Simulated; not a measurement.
# BaTiO3: a scan of the volume, part 4 of 4

This session on BaTiO3 sets out to follow energy and moments against volume.

DFT PBE+U, scalar-relativistic, plane waves, PAW. The steps go on from the part before.

## (6) V/V0 = 1.3, start: large parallel starting moments

The input, input.yaml:

```yaml
crystal:
  lattice:
    - [3.0860969027, 1.7817588775, 2.5295557818]
    - [-3.0860969027, 1.7817588775, 2.5295557818]
    - [0.0, -3.5635177551, 2.5295557818]
  atoms:
    - { symbol: Ba, position: [0.0, 0.0, 0.0] }
    - { symbol: Ti, position: [0.514, 0.514, 0.514], spin: 2.5 }
    - { symbol: O, position: [0.4916, 0.4916, 0.9815] }
    - { symbol: O, position: [0.4916, 0.9815, 0.4916] }
    - { symbol: O, position: [0.9815, 0.4916, 0.4916] }
basis:
  ecutwfc: 420
kpoints:
  mp_grid: { grid: [6, 6, 6] }
hamiltonian:
  xc: pbe
  hubbard: { sites: [{ species: Ti, l: d, u_eff: 4.0 }] }
scf:
  occupations: { method: gaussian, width: 0.02 }
output:
  forces: true
  stress: true
  eigenvalues: true
  populations: true
magnetization:
  spin_polarized: true
```

Started as:

```console
> dft run input.yaml --threads 1 --pin off --max-ram 2560MiB --backend cpu --events-out ev --progress --plain --runs-dir out
```

The program printed:

```text
Warning: where an SCF of this run starts from atoms to list the orders of its open shells, Ti (site 1, from 0) starts with 2.00 μB on its 3d shell, in the place of the 2.50 μB that the deck gives it: its open shells can hold no more by Hund's first rule. To start from spheres of the given moment, type scf.initial_density.shell_occupations: []
Warning: RAYON_NUM_THREADS=1 ignored (pool sized by the plan → 1); use --threads N
Ba: projections on atomic orbitals take those of the free atom [Kr 4d10] 5s2 5p6 6s2, of charge +0.00 (hamiltonian.pseudopotentials.projection_atoms); the dataset's partial waves leave at most 9.7e-6 of an orbital's norm unspanned inside its sphere
Ti: projections on atomic orbitals take those of the free atom [Ne] 3s2 3p6 3d2 4s2, of charge +0.00 (hamiltonian.pseudopotentials.projection_atoms); the dataset's partial waves leave at most 4.1e-7 of an orbital's norm unspanned inside its sphere
O: projections on atomic orbitals take those of the free atom [He] 2s2 2p4, of charge +0.00 (hamiltonian.pseudopotentials.projection_atoms); the dataset's partial waves leave at most 1.9e-8 of an orbital's norm unspanned inside its sphere
Engine: dft, x86_64-unknown-linux-gnu
Pseudopotentials: kind: paw
Pseudopotential: Ba, paw, valence charge 10, recommended cutoff 420 eV (normal), Ba.paw
Pseudopotential: Ti, paw, valence charge 12, recommended cutoff 420 eV (normal), Ti.paw
Pseudopotential: O, paw, valence charge 6, recommended cutoff 420 eV (normal), O.paw
Functional definition: PBE
  parameter kappa = 0.804
  parameter beta = 0.06672455060314922
  exchange = pbe_x(kappa = kappa, mu = beta*pi^2/3)
  correlation = pbe_c(beta = beta)
Crystal: 5 atoms, lattice volume = 83.455 Å³
Basis set: ecut = 420 eV, 1647 PW (Γ), exchange–correlation on 60×60×60 points (8 copies of the dense FFT grid, shifted against one another)
Bands: 27, of which v1, the nominal top of the filled ones, is band 20 counted from 1 (19 counted from 0)
Symmetry: 6 space group operations
Space group: R3m (ITA 160), of the structure as read, at distance tolerance 4.4e-5 Å
Magnetic group: BNS 160.65 (UNI 1295), of the structure as read, at distance tolerance 4.4e-5 Å
k-points: 32 of 216 (time reversal used)
Non-local potential: Ba, projectors of the file, l = 0: 3, l = 1: 2, l = 2: 2, l = 3: 2
Non-local potential: Ti, projectors of the file, l = 0: 3, l = 1: 2, l = 2: 3, l = 3: 1
Non-local potential: O, projectors of the file, l = 0: 2, l = 1: 2, l = 2: 1
PAW form: soft (Blöchl's): semilocal exchange-correlation on the pseudo side does not see the compensation charge
PAW one-centre angular grid: Ba, 194 points (default); XC on 64 Gauss nodes
PAW one-centre angular grid: Ti, 590 points (default); XC on 64 Gauss nodes
PAW one-centre angular grid: O, 110 points (default); XC on 64 Gauss nodes
Initial density: superposition of atomic densities (chi_scale 0.1, normalization cell, long waves kept (reshape's long-wave potential 0.00 eV rms))
Starting moments: Σ|m| = 2.5 μB on 1 of 5 sites
Initial wavefunctions: pseudopotential atomic-orbital guess
Functional: x = pbe(κ = 0.804, μ = 0.2195149727645171), c = pbe(β = 0.06672455060314922)
SCF iter   1: F=—  HF=-10153.946016 eV  |F-HF|=—  |Δ(HF+E_count)|=         —  Δρ=8.04e-2 (↑8.04e-2 ↓5.24e-2)  dr2=3.03e0  dr2_m=2.97e0  M=0.000 μB ∫|m|=1.204 μB  β_m=0.30  ethr=3.10e-3  ⟨swp⟩=9.1  Hψ=10026  notcnv=0
preconditioner: auto → Resta (q_TF=auto, 2.414 Å⁻¹)  ε∞=5.0  [insulator: Δε(μ)=1.288 eV  Ē_g=11.116 eV  σ=0.020 eV  W_gap=1.00  n_scr=18 (ndim 8)  ℏωp=22.3 eV  f_vac=0.000  D(μ)=0.00/eV (n_scr^D=0)  ε∞_Penn≈5.0]
spin=Collinear: Resta preconditioning applied to the charge; magnetization (m = ρ↑ − ρ↓) channel mixes plain (no charge-response kernel on spin).
SCF iter   2: F=—  HF=-10154.180262 eV  |F-HF|=—  |Δ(HF+E_count)|=   2.34e-1  Δρ=5.48e-2 (↑5.48e-2 ↓3.97e-2)  dr2=1.41e0  dr2_m=1.53e0  M=0.000 μB ∫|m|=1.123 μB  β_m=0.30  ethr=3.10e-3  ⟨swp⟩=3.0  Hψ=3271  notcnv=0  defer=126
SCF iter   3: F=—  HF=-10154.300341 eV  |F-HF|=—  |Δ(HF+E_count)|=   1.20e-1  Δρ=3.67e-2 (↑2.19e-2 ↓3.67e-2)  dr2=3.39e-1  dr2_m=6.18e-1  M=0.000 μB ∫|m|=1.315 μB  β_m=0.30  ethr=3.10e-3  ⟨swp⟩=3.6  Hψ=4381  notcnv=0  defer=150
SCF iter   4: F=—  HF=-10154.429847 eV  |F-HF|=—  |Δ(HF+E_count)|=   1.30e-1  Δρ=2.55e-2 (↑2.32e-2 ↓2.55e-2)  dr2=1.09e-1  dr2_m=4.32e-1  M=0.000 μB ∫|m|=1.029 μB  β_m=0.30  ethr=8.47e-4  ⟨swp⟩=2.2  Hψ=2117  notcnv=0  defer=145
SCF iter   5: F=—  HF=-10154.560494 eV  |F-HF|=—  |Δ(HF+E_count)|=   1.31e-1  Δρ=2.47e-2 (↑2.47e-2 ↓1.51e-2)  dr2=1.45e-1  dr2_m=2.94e-1  M=0.000 μB ∫|m|=0.835 μB  β_m=0.30  ethr=2.72e-4  ⟨swp⟩=3.0  Hψ=3485  notcnv=0  defer=145
SCF iter   6: F=—  HF=-10154.617240 eV  |F-HF|=—  |Δ(HF+E_count)|=   5.67e-2  Δρ=1.65e-2 (↑1.65e-2 ↓1.28e-2)  dr2=2.22e-2  dr2_m=1.63e-1  M=0.000 μB ∫|m|=0.768 μB  β_m=0.30  ethr=2.72e-4  ⟨swp⟩=2.7  Hψ=2261  notcnv=0  defer=145
SCF iter   7: F=—  HF=-10154.664978 eV  |F-HF|=—  |Δ(HF+E_count)|=   4.77e-2  Δρ=1.28e-2 (↑9.01e-3 ↓1.28e-2)  dr2=2.08e-2  dr2_m=8.95e-2  M=0.000 μB ∫|m|=0.721 μB  β_m=0.30  ethr=5.55e-5  ⟨swp⟩=3.3  Hψ=3575  notcnv=0  defer=145
SCF iter   8: F=—  HF=-10154.691534 eV  |F-HF|=—  |Δ(HF+E_count)|=   2.66e-2  Δρ=9.33e-3 (↑9.11e-3 ↓9.33e-3)  dr2=7.72e-5  dr2_m=6.50e-2  M=0.000 μB ∫|m|=0.620 μB  β_m=0.30  ethr=5.19e-5  ⟨swp⟩=2.4  Hψ=2423  notcnv=0  defer=143
Mixer restart at iter 8: flushing history
spin-set hold released at iteration 8 (site moments contracting): the magnetisation degrees of freedom join the quasi-Newton model from the next iteration; the mixer history was flushed
SCF iter   9: F=—  HF=-10154.712559 eV  |F-HF|=—  |Δ(HF+E_count)|=   2.10e-2  Δρ=7.99e-3 (↑7.99e-3 ↓7.44e-3)  dr2=5.11e-4  dr2_m=4.55e-2  M=0.000 μB ∫|m|=0.544 μB  β_m=0.47  ethr=1.93e-7  ⟨swp⟩=2.8  Hψ=3499  notcnv=0  defer=143
SCF iter  10: F=—  HF=-10154.761973 eV  |F-HF|=—  |Δ(HF+E_count)|=   4.94e-2  Δρ=5.50e-3 (↑7.81e-4 ↓5.50e-3)  dr2=2.30e-2  dr2_m=7.15e-3  M=0.000 μB ∫|m|=0.279 μB  β_m=0.52  ethr=1.93e-7  ⟨swp⟩=3.6  Hψ=4334  notcnv=0  defer=143
SCF iter  11: F=—  HF=-10154.767964 eV  |F-HF|=—  |Δ(HF+E_count)|=   5.99e-3  Δρ=2.14e-3 (↑2.14e-3 ↓1.80e-3)  dr2=1.13e-4  dr2_m=2.95e-3  M=0.000 μB ∫|m|=0.131 μB  β_m=0.76  ethr=1.93e-7  ⟨swp⟩=2.9  Hψ=4008  notcnv=0  defer=140
SCF iter  12: F=—  HF=-10154.770776 eV  |F-HF|=—  |Δ(HF+E_count)|=   2.81e-3  Δρ=6.74e-4 (↑5.83e-4 ↓6.74e-4)  dr2=3.00e-4  dr2_m=2.36e-4  M=0.000 μB ∫|m|=0.041 μB  β_m=0.79  ethr=1.93e-7  ⟨swp⟩=3.0  Hψ=3746  notcnv=0  defer=140
SCF iter  13: F=—  HF=-10154.770978 eV  |F-HF|=—  |Δ(HF+E_count)|=   2.02e-4  Δρ=2.41e-4 (↑2.41e-4 ↓6.49e-5)  dr2=5.35e-5  dr2_m=8.21e-6  M=0.000 μB ∫|m|=0.007 μB  β_m=0.73  ethr=1.93e-7  ⟨swp⟩=2.5  Hψ=3277  notcnv=0  defer=140
SCF iter  14: F=—  HF=-10154.770976 eV  |F-HF|=—  |Δ(HF+E_count)|=   2.54e-6  Δρ=3.88e-5 (↑1.86e-5 ↓3.88e-5)  dr2=2.93e-7  dr2_m=5.48e-7  M=0.000 μB ∫|m|=0.001 μB  β_m=0.86  ethr=1.34e-7  ⟨swp⟩=1.9  Hψ=2346  notcnv=0  defer=140
iter 15 did not close the SCF: its close was put off for a magnetic moment that had not settled (scf_convergence_deferred on its scf_iter line)
SCF iter  15: F=-10154.770977 eV  HF=-10154.770977 eV  |F-HF|=4.55e-8  |Δ(HF+E_count)|=   1.14e-6  Δρ=8.54e-6 (↑6.85e-6 ↓8.54e-6)  dr2=6.34e-9  dr2_m=4.37e-8  M=0.000 μB ∫|m|=0.000 μB  β_m=0.93  ethr=2.50e-10  ⟨swp⟩=13.2  Hψ=10512  notcnv=0
iter 16 did not close the SCF: its close was put off for a magnetic moment that had not settled (scf_convergence_deferred on its scf_iter line)
SCF iter  16: F=-10154.770977 eV  HF=-10154.770977 eV  |F-HF|=8.56e-9  |Δ(HF+E_count)|=   8.33e-8  Δρ=2.47e-6 (↑2.47e-6 ↓1.63e-6)  dr2=1.26e-8  dr2_m=1.12e-9  M=0.000 μB ∫|m|=0.000 μB  β_m=0.97  ethr=1.59e-11  ⟨swp⟩=1.6  Hψ=5046  notcnv=0
iter 17 did not close the SCF: its close was put off for a magnetic moment that had not settled (scf_convergence_deferred on its scf_iter line)
SCF iter  17: F=-10154.770977 eV  HF=-10154.770977 eV  |F-HF|=2.59e-9  |Δ(HF+E_count)|=   3.02e-9  Δρ=1.10e-6 (↑5.67e-7 ↓1.10e-6)  dr2=3.00e-9  dr2_m=7.58e-11  M=0.000 μB ∫|m|=0.000 μB  β_m=0.98  ethr=1.59e-11  ⟨swp⟩=1.4  Hψ=4800  notcnv=0
SCF iter  18: F=-10154.770977 eV  HF=-10154.770977 eV  |F-HF|=1.16e-10  |Δ(HF+E_count)|=  2.16e-10  Δρ=2.42e-7 (↑1.34e-7 ↓2.42e-7)  dr2=1.38e-10  dr2_m=3.76e-12  M=0.000 μB ∫|m|=0.000 μB  ethr=7.50e-12  ⟨swp⟩=1.3  Hψ=3628  notcnv=0
SCF 1 converged in 18 iterations: F = -10154.770977 eV  dr2 = 1.38e-10
Symmetry: 1 space group operations
k-points: 112 of 216 (time reversal used)
Starting moments: Σ|m| = 2 μB on 1 of 5 sites
SCF iter   1: F=—  HF=-10154.635407 eV  |F-HF|=—  |Δ(HF+E_count)|=         —  Δρ=6.10e-2 (↑6.10e-2 ↓3.02e-2)  dr2=3.43e0  dr2_m=1.19e0  M=0.000 μB ∫|m|=1.004 μB  β_m=0.30  ethr=3.10e-3  ⟨swp⟩=9.0  Hψ=35101  notcnv=0
preconditioner: auto → Resta (q_TF=auto, 2.414 Å⁻¹)  ε∞=5.0  [insulator: Δε(μ)=1.611 eV  Ē_g=11.171 eV  σ=0.020 eV  W_gap=1.00  n_scr=18 (ndim 8)  ℏωp=22.3 eV  f_vac=0.000  D(μ)=0.00/eV (n_scr^D=0)  ε∞_Penn≈5.0]
spin=Collinear: Resta preconditioning applied to the charge; magnetization (m = ρ↑ − ρ↓) channel mixes plain (no charge-response kernel on spin).
SCF iter   2: F=—  HF=-10154.517344 eV  |F-HF|=—  |Δ(HF+E_count)|=   1.18e-1  Δρ=3.94e-2 (↑3.94e-2 ↓2.39e-2)  dr2=1.44e0  dr2_m=5.79e-1  M=0.000 μB ∫|m|=0.984 μB  β_m=0.59  ethr=3.10e-3  ⟨swp⟩=3.4  Hψ=13224  notcnv=0  defer=495
SCF iter   3: F=—  HF=-10154.686001 eV  |F-HF|=—  |Δ(HF+E_count)|=   1.69e-1  Δρ=9.66e-3 (↑9.66e-3 ↓8.35e-3)  dr2=7.85e-2  dr2_m=4.79e-2  M=0.000 μB ∫|m|=0.624 μB  β_m=0.73  ethr=3.10e-3  ⟨swp⟩=3.3  Hψ=13630  notcnv=0  defer=537
SCF iter   4: F=—  HF=-10154.762586 eV  |F-HF|=—  |Δ(HF+E_count)|=         —  Δρ=9.02e-3 (↑1.67e-3 ↓9.02e-3)  dr2=9.46e-2  dr2_m=1.19e-2  M=0.000 μB ∫|m|=0.357 μB  β_m=0.73  ethr=1.96e-4  ⟨swp⟩=2.9  Hψ=11409  notcnv=0  defer=501
Mixer restart at iter 4: flushing history
SCF iter   5: F=—  HF=-10154.804531 eV  |F-HF|=—  |Δ(HF+E_count)|=   4.19e-2  Δρ=1.22e-2 (↑1.22e-2 ↓5.51e-3)  dr2=2.93e-1  dr2_m=8.95e-3  M=0.000 μB ∫|m|=0.224 μB  β_m=0.38  ethr=1.96e-4  ⟨swp⟩=3.1  Hψ=12809  notcnv=0  defer=483  recentre
SCF iter   6: F=—  HF=-10154.759865 eV  |F-HF|=—  |Δ(HF+E_count)|=   4.47e-2  Δρ=4.98e-3 (↑1.63e-3 ↓4.98e-3)  dr2=1.17e-2  dr2_m=7.81e-3  M=0.000 μB ∫|m|=0.271 μB  β_m=0.20  ethr=1.96e-4  ⟨swp⟩=3.1  Hψ=12381  notcnv=0  defer=480
SCF iter   7: F=—  HF=-10154.764110 eV  |F-HF|=—  |Δ(HF+E_count)|=   4.25e-3  Δρ=2.67e-3 (↑2.27e-3 ↓2.67e-3)  dr2=6.04e-4  dr2_m=4.52e-3  M=0.000 μB ∫|m|=0.200 μB  β_m=0.54  ethr=2.93e-5  ⟨swp⟩=2.0  Hψ=8498  notcnv=0  defer=480
SCF iter   8: F=—  HF=-10154.771026 eV  |F-HF|=—  |Δ(HF+E_count)|=   6.92e-3  Δρ=4.66e-4 (↑3.31e-4 ↓4.66e-4)  dr2=7.62e-4  dr2_m=8.25e-6  M=0.000 μB ∫|m|=0.008 μB  β_m=0.64  ethr=1.51e-6  ⟨swp⟩=3.0  Hψ=12149  notcnv=0  defer=480
SCF iter   9: F=—  HF=-10154.770964 eV  |F-HF|=—  |Δ(HF+E_count)|=   6.21e-5  Δρ=1.16e-4 (↑1.01e-4 ↓1.16e-4)  dr2=2.27e-5  dr2_m=1.86e-6  M=0.000 μB ∫|m|=0.003 μB  β_m=0.71  ethr=1.51e-6  ⟨swp⟩=2.2  Hψ=8458  notcnv=0  defer=480
an SCF from ferromagnetic starting moments (0.00, 2.00, 0.00, 0.00, 0.00 Bohr magnetons, atom by atom) was given up at its iteration 9, 0.01 meV above the state that the run had reached, since its moments had collapsed: that state stands; the SCF set out from the atoms and, under a Hubbard term, can stand on another filling of the shells than the run's state, so that by this SCF it is not known whether that order lies lower
WARN: the starting moments were not kept: the SCF closed with an absolute magnetisation of 6.7e-6 μB, where they sum to 2.5 μB in size (1 site). That is at most 0.1 of that sum. Measured as dr2_m measures the in/out step, that magnetisation stands 9.9e-12 eV from none, at or under the dr2_threshold of 1.0e-7 eV: it is no larger than a step whose dr2_m would equal this threshold. The system may hold no moment; this SCF shows only that its start led to no more than that. To try another start: raise the starting moments (crystal.atoms[].spin, magnetization.per_species, magnetization.initial_magnetization, or on a non-collinear deck that types none of these the spinor_matrix: blocks that start its atoms; where the total moment is fixed, keep their sum and leave initial_magnetization as it is; typed ones take the place of any that the run laid by itself, positive ones on a crystal's lanthanoids without a Hubbard term where scf.initial_density.shell_occupations: [] is typed) or, if the notice of its spin-set hold's release reads "site moments contracting" or "site moments show no strong build", lengthen the hold (scf.mixing.spin_hold: { on: { confirm: 4 } }). Each may lead to a state that holds a moment. A second SCF, from the converged charge density, with the starting moments and any scf.initial_density.shell_occupations laid on it anew, would have followed, and was not run: the deck does not ask for one (magnetization.retry_lost_moments is false, the default). To let it run, set magnetization.retry_lost_moments: true and run the deck again, where that key's refused combinations let it; where memory then withholds it, that run's warning says so.
SCF converged after 18 iterations
Magnetization: 0.0000 μB (20.0000 up, 20.0000 down)
Absolute magnetization: 0.0000 μB (∫|ρ↑−ρ↓|, with the PAW one-centre terms)
Spin contamination: 0.0000 ħ² per cell (⟨S²⟩ above its minimum at these occupations)
Per-site moments (μB) at R_I (Å): [(3.2616765164191184e-8, 1.255186558570421), (1.9329298708083823e-6, 0.8444656554334644), (-1.03270899959131e-6, 0.8444656554334644), (-1.0327089995299572e-6, 0.8444656554334644), (-1.03270899937577e-6, 0.8444656554334644)]
Free energy (F): -10154.770977 eV
Harris-Foulkes:  -10154.770977 eV  (|F-HF|=1.16e-10)
Internal energy: -10154.770977 eV  (E = F + TS)
E sigma→0 (E₀):  -10154.770977 eV
Fermi energy:    8.175815 eV
--- Per-component energies (eV) ---
  E_band       = -278.781450
  E_kinetic    = 946.975109
  E_local      = -2424.943069  (includes V_loc(G=0)·N_el)
  E_nonlocal   = 201.300446
  E_hartree    = 918.553661
  E_xc         = -484.987794
  E_vxc        = -537.157763  (∫ρ·V_xc dr)
  E_hubbard    = 3.276995  (on-site DFT+U / exact-exchange correction)
  E_vhub       = 2.340813  (the Hubbard potential's part of the band-sum identity)
  E_paw        = -6741.031424  (= ΣΔE_a)
  E_vpaw       = -304.411336  (= ΣTr[D̂ρ^β])
  E_aug_tail   = 0.007244  (compensation charges beyond the density's cutoff)
  E_ewald      = -2573.922144
  E_smearing   = -0.000000  (= −TS)
  E_closure    = 0.000000  (closes the sum)
  Σ components = -10154.770977   (vs F -10154.770977, Δ=0.00e0)
--- Forces (eV/Å), atoms counted from 1 ---
  atom   1  Ba     0.00000000    -0.00000000     0.15893348
  atom   2  Ti    -0.00000000    -0.00000000     1.69807469
  atom   3  O      0.00000000     0.95844232    -0.61900021
  atom   4  O      0.83003540    -0.47922116    -0.61900021
  atom   5  O     -0.83003540    -0.47922116    -0.61900021
  max |Σ_I F_I| component: 7.53e-6 eV/Å
--- Stress (GPa, compression-positive) ---
      -21.575569       0.000000       0.000000
       -0.000000     -21.575569      -0.000000
        0.000000      -0.000000     -20.164153
  P = ⅓ Tr σ = -21.1051 GPa (-211.051 kbar)
--- Band table (eV; the first three rows and the last of 64) ---
  k-point 0 ↑: bands = ["-51.3547", "-27.4721", "-27.4306", "-27.4306", "-18.4126", "-9.0739", "-8.4253", "-8.4253", "-3.5189", "-3.5138", "-3.5138", "4.8938", "4.8963", "4.8963", "6.2675", "6.2675", "6.4209", "6.6622", "6.6632", "6.6632", "9.1842", "9.1842", "9.2465", "9.8059", "9.8059", "11.8996", "11.8996"]
  k-point 1 ↑: bands = ["-51.3547", "-27.4730", "-27.4323", "-27.4305", "-18.4058", "-9.0545", "-8.4436", "-8.4223", "-3.5021", "-3.4983", "-3.4879", "4.6114", "4.8898", "4.8950", "6.0584", "6.0849", "6.3120", "6.3315", "6.5909", "6.6377", "9.1989", "9.3386", "9.3845", "9.8121", "10.2567", "12.2235", "12.2257"]
  k-point 2 ↑: bands = ["-51.3544", "-27.4750", "-27.4355", "-27.4303", "-18.3920", "-9.0275", "-8.4671", "-8.4164", "-3.4694", "-3.4667", "-3.4359", "4.1008", "4.8665", "4.8716", "5.6473", "5.8066", "6.0228", "6.0941", "6.4395", "6.4480", "9.2286", "9.7057", "9.7121", "9.8626", "10.7693", "12.9025", "12.9483"]
  k-point 31 ↓: bands = ["-51.3543", "-27.4819", "-27.4406", "-27.4406", "-18.3437", "-8.4828", "-8.4764", "-8.4764", "-3.7790", "-3.7751", "-3.7751", "3.2143", "4.1992", "4.1992", "5.0813", "5.0813", "5.1022", "7.1544", "7.1544", "7.1676", "10.1638", "10.2489", "10.2489", "12.1989", "12.1989", "12.7964", "12.9795"]
Occupation matrices written to <dir>
--- Löwdin populations: 5 sites ---
  site symbol       q [e]    m [muB]
     0     Ba      8.2655     0.0000
     1     Ti     10.5499     0.0000
     2      O      6.9366    -0.0000
     3      O      6.9366    -0.0000
     4      O      6.9366    -0.0000
  spilling = 0.009370 (of n_electrons = 40.000000)
```

It took 72 s on 1 thread of Intel Xeon Platinum 8259CL at 2.50GHz (Skylake/Cascade Lake), shared host; peak memory 0.75 GiB.

Read-out: -2030.9542 eV/atom at zero smearing, pressure -21.11 GPa, largest force 1.698 eV/Å and a gap of 2.02 eV on the mesh. The moments have vanished. The log warns that the starting moments were lost.

## (7) Summary: the volume

The cell is scaled evenly at fixed fractional positions; V0 is the volume of the base cell. Start: large parallel starting moments.

```
V/V0  energy above the lowest (meV/atom)  pressure (GPa)
1.06                                0.00            -3.0
1.12                                32.0            -9.9
1.20                                 117           -16.3
1.30                                 269           -21.1
```

## (8) Outcome

This closing draws on all 4 parts.

```
                                             quantity        value
lowest point, start “large parallel starting moments”  V/V0 = 1.06
```

**Reading.** For the start “large parallel starting moments” the lowest point lies at V/V0 = 1.06, the smallest volume tried; all points are expanded cells, and the minimum lies below them. From this start no run keeps a moment; that shows where this start leads, and other orders were not tried at these volumes. The listed cell is far from this method's equilibrium (6.4 GPa, forces up to 0.50 eV/Å), so its values are not those of the relaxed crystal.
